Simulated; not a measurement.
# H: single points about a listed cell, part 2 of 2

Aim: see how energy, forces, stress and gap of H answer to moves of single atoms, random distortions, further strains and shifts, distortions that keep the symmetry, other functionals. Nothing is relaxed unless a step says so.

DFT PBEsol, scalar-relativistic, plane waves, PAW. The steps go on from the part before.

### Step 10. A change within the space group

The change: strain xx, yy, zz, yz, xz, xy = -0.2, -0.2, -3.2, +0.0, +0.0, +0.0 %; atoms moved by 0.25 Å root mean square, at most 0.25 Å.

input.yaml

```yaml
crystal:
  lattice:
    - [-1.6881514011, 1.6881514011, 1.9926028223]
    - [1.6881514011, -1.6881514011, 1.9926028223]
    - [1.6881514011, 1.6881514011, -1.9926028223]
  atoms:
    - { symbol: H, position: [0.8491376947, 0.8491376947, 0.0] }
    - { symbol: H, position: [0.1508623053, 0.1508623053, 0.0] }
basis:
  ecutwfc: 420
kpoints:
  mp_grid: { grid: [10, 10, 10] }
hamiltonian:
  xc: pbesol
scf:
  occupations: { method: gaussian, width: 0.02 }
output:
  forces: true
  stress: true
  eigenvalues: true
```

The log of the run, shortened:

```text
Warning: RAYON_NUM_THREADS=1 ignored (pool sized by the plan → 1); use --threads N
[...]
Pseudopotentials: kind: paw
Pseudopotential: H, paw, valence charge 1, recommended cutoff 420 eV (normal), H.paw
Functional definition: PBEsol
[...]
Crystal: 2 atoms, lattice volume = 22.715 Å³
Basis set: ecut = 420 eV, 467 PW (Γ), exchange–correlation on 48×48×48 points (8 copies of the dense FFT grid, shifted against one another)
Bands: 5, of which v1, the nominal top of the filled ones, is band 1 counted from 1 (0 counted from 0)
Symmetry: 16 space group operations
Space group: I4/mmm (ITA 139), of the structure as read, at distance tolerance 2.8e-5 Å
k-points: 102 of 1000
[...]
SCF iter   1: F=—  HF=-29.767374 eV  |F-HF|=—  |Δ(HF+E_count)|=         —  Δρ=6.37e-3  dr2=5.96e-3  ethr=1.77e-3  ⟨swp⟩=4.2  Hψ=4420  notcnv=0
[...]
SCF iter   6: F=-29.771040 eV  HF=-29.771040 eV  |F-HF|=8.09e-11  |Δ(HF+E_count)|=   2.79e-9  Δρ=1.32e-6  dr2=4.47e-10  ethr=6.41e-10  ⟨swp⟩=2.0  Hψ=1326  notcnv=0
[...]
SCF converged after 6 iterations
Free energy (F): -29.771040 eV
[...]
E sigma→0 (E₀):  -29.771040 eV
Fermi energy:    -3.100234 eV
[...]
--- Forces (eV/Å), atoms counted from 1 ---
  atom   1  H      0.00000000     0.00000000     4.33255505
  atom   2  H     -0.00000000    -0.00000000    -4.33255505
[...]
--- Stress (GPa, compression-positive) ---
       -0.713066       0.000000       0.000000
        0.000000      -0.713066       0.000000
        0.000000       0.000000     -37.019584
  P = ⅓ Tr σ = -12.8152 GPa (-128.152 kbar)
--- Band table (eV; the first three rows and the last of 102) ---
  k-point 0: bands = ["-9.3104", "4.7648", "8.7440", "16.6077", "16.6077"]
[...]
```

Wall time 0.93 s (1 thread of an x86-64 CPU, shared host); peak memory 0.39 GiB.

### Step 11. One atom moved

The change: atom 1 (H) moved by 0.04 Å.

input.yaml

```yaml
crystal:
  lattice:
    - [-1.69153447, 1.69153447, 2.05847399]
    - [1.69153447, -1.69153447, 2.05847399]
    - [1.69153447, 1.69153447, -2.05847399]
  atoms:
    - { symbol: H, position: [0.9000797102, 0.8930712808, -0.0097455892] }
    - { symbol: H, position: [0.09013771, 0.09013771, 0.0] }
basis:
  ecutwfc: 420
kpoints:
  mp_grid: { grid: [10, 10, 10] }
hamiltonian:
  xc: pbesol
scf:
  occupations: { method: gaussian, width: 0.02 }
output:
  forces: true
  stress: true
  eigenvalues: true
```

The log of the run, shortened:

```text
Warning: RAYON_NUM_THREADS=1 ignored (pool sized by the plan → 1); use --threads N
[...]
Pseudopotentials: kind: paw
Pseudopotential: H, paw, valence charge 1, recommended cutoff 420 eV (normal), H.paw
Functional definition: PBEsol
[...]
Crystal: 2 atoms, lattice volume = 23.560 Å³
Basis set: ecut = 420 eV, 467 PW (Γ), exchange–correlation on 48×48×48 points (8 copies of the dense FFT grid, shifted against one another)
Bands: 5, of which v1, the nominal top of the filled ones, is band 1 counted from 1 (0 counted from 0)
Symmetry: 2 space group operations
Space group: P-1 (ITA 2), of the structure as read, at distance tolerance 2.9e-5 Å
k-points: 504 of 1000
[...]
SCF iter   1: F=—  HF=-31.226047 eV  |F-HF|=—  |Δ(HF+E_count)|=         —  Δρ=3.29e-3  dr2=1.74e-3  ethr=1.77e-3  ⟨swp⟩=3.4  Hψ=22233  notcnv=0
[...]
SCF iter   6: F=-31.226079 eV  HF=-31.226079 eV  |F-HF|=4.23e-13  |Δ(HF+E_count)|=  2.47e-10  Δρ=1.27e-7  dr2=1.93e-12  ethr=4.30e-11  ⟨swp⟩=1.0  Hψ=6562  notcnv=0
[...]
SCF converged after 6 iterations
Free energy (F): -31.226079 eV
[...]
E sigma→0 (E₀):  -31.226079 eV
Fermi energy:    -3.407157 eV
[...]
--- Forces (eV/Å), atoms counted from 1 ---
  atom   1  H      0.02193839     0.00358491     0.55735132
  atom   2  H     -0.02193839    -0.00358491    -0.55735132
[...]
--- Stress (GPa, compression-positive) ---
        0.096212      -0.000528      -0.117311
       -0.000528       0.101269      -0.019159
       -0.117311      -0.019159      -2.784101
  P = ⅓ Tr σ = -0.8622 GPa (-8.622 kbar)
--- Band table (eV; the first three rows and the last of 504) ---
  k-point 0: bands = ["-10.0971", "5.8870", "8.8131", "15.5777", "15.5798"]
[...]
```

Run time: 4.7 s. Hardware: 1 thread of an x86-64 CPU, shared host; peak memory 0.47 GiB.

Sizes of the forces (eV/Å): H1 0.56, H2 0.56.

### Step 12. All points side by side

What follows sums up all 2 parts.

```
step                                             case  energy (meV/atom)  pressure (GPa)  largest force (eV/Å)  gap on the mesh (eV)
   2                       a change within a subgroup               +0.0            -2.9                  1.64                  7.81
   3                   a distortion of lower symmetry             +118.7            -5.9                  3.22                  7.07
   4                  a change within the space group             +248.1            -8.1                  3.87                  6.37
   5               a random distortion, cell strained              +57.3             6.1                  4.06                  9.31
   6                   a distortion of lower symmetry               -4.9             2.7                  1.90                  9.32
   7                  a change within the space group             +816.1           -13.3                  4.26                  3.26
   8  another functional, on a distorted cell: r2SCAN                n/a            -4.1                  2.39                  8.80
   9             a distortion that keeps the symmetry               -9.4            -2.3                  1.33                  7.88
  10                  a change within the space group             +703.8           -12.8                  4.33                  3.62
  11                                   one atom moved              -23.7            -0.9                  0.56                  8.28
```

Energies are counted from step 2, with the smearing taken to zero. Other atoms or functionals have another zero of energy (n/a). 

Among the distorted cells of the listed formula and level the largest force, 4.33 eV/Å, comes in step 10, shared by 2 atoms. Among the distorted cells of the listed formula and level the gap runs from 3.26 eV to 9.32 eV.

The gaps are Kohn-Sham values of a semilocal functional, not quasiparticle or optical gaps. Such gaps usually fall short of the measured ones.
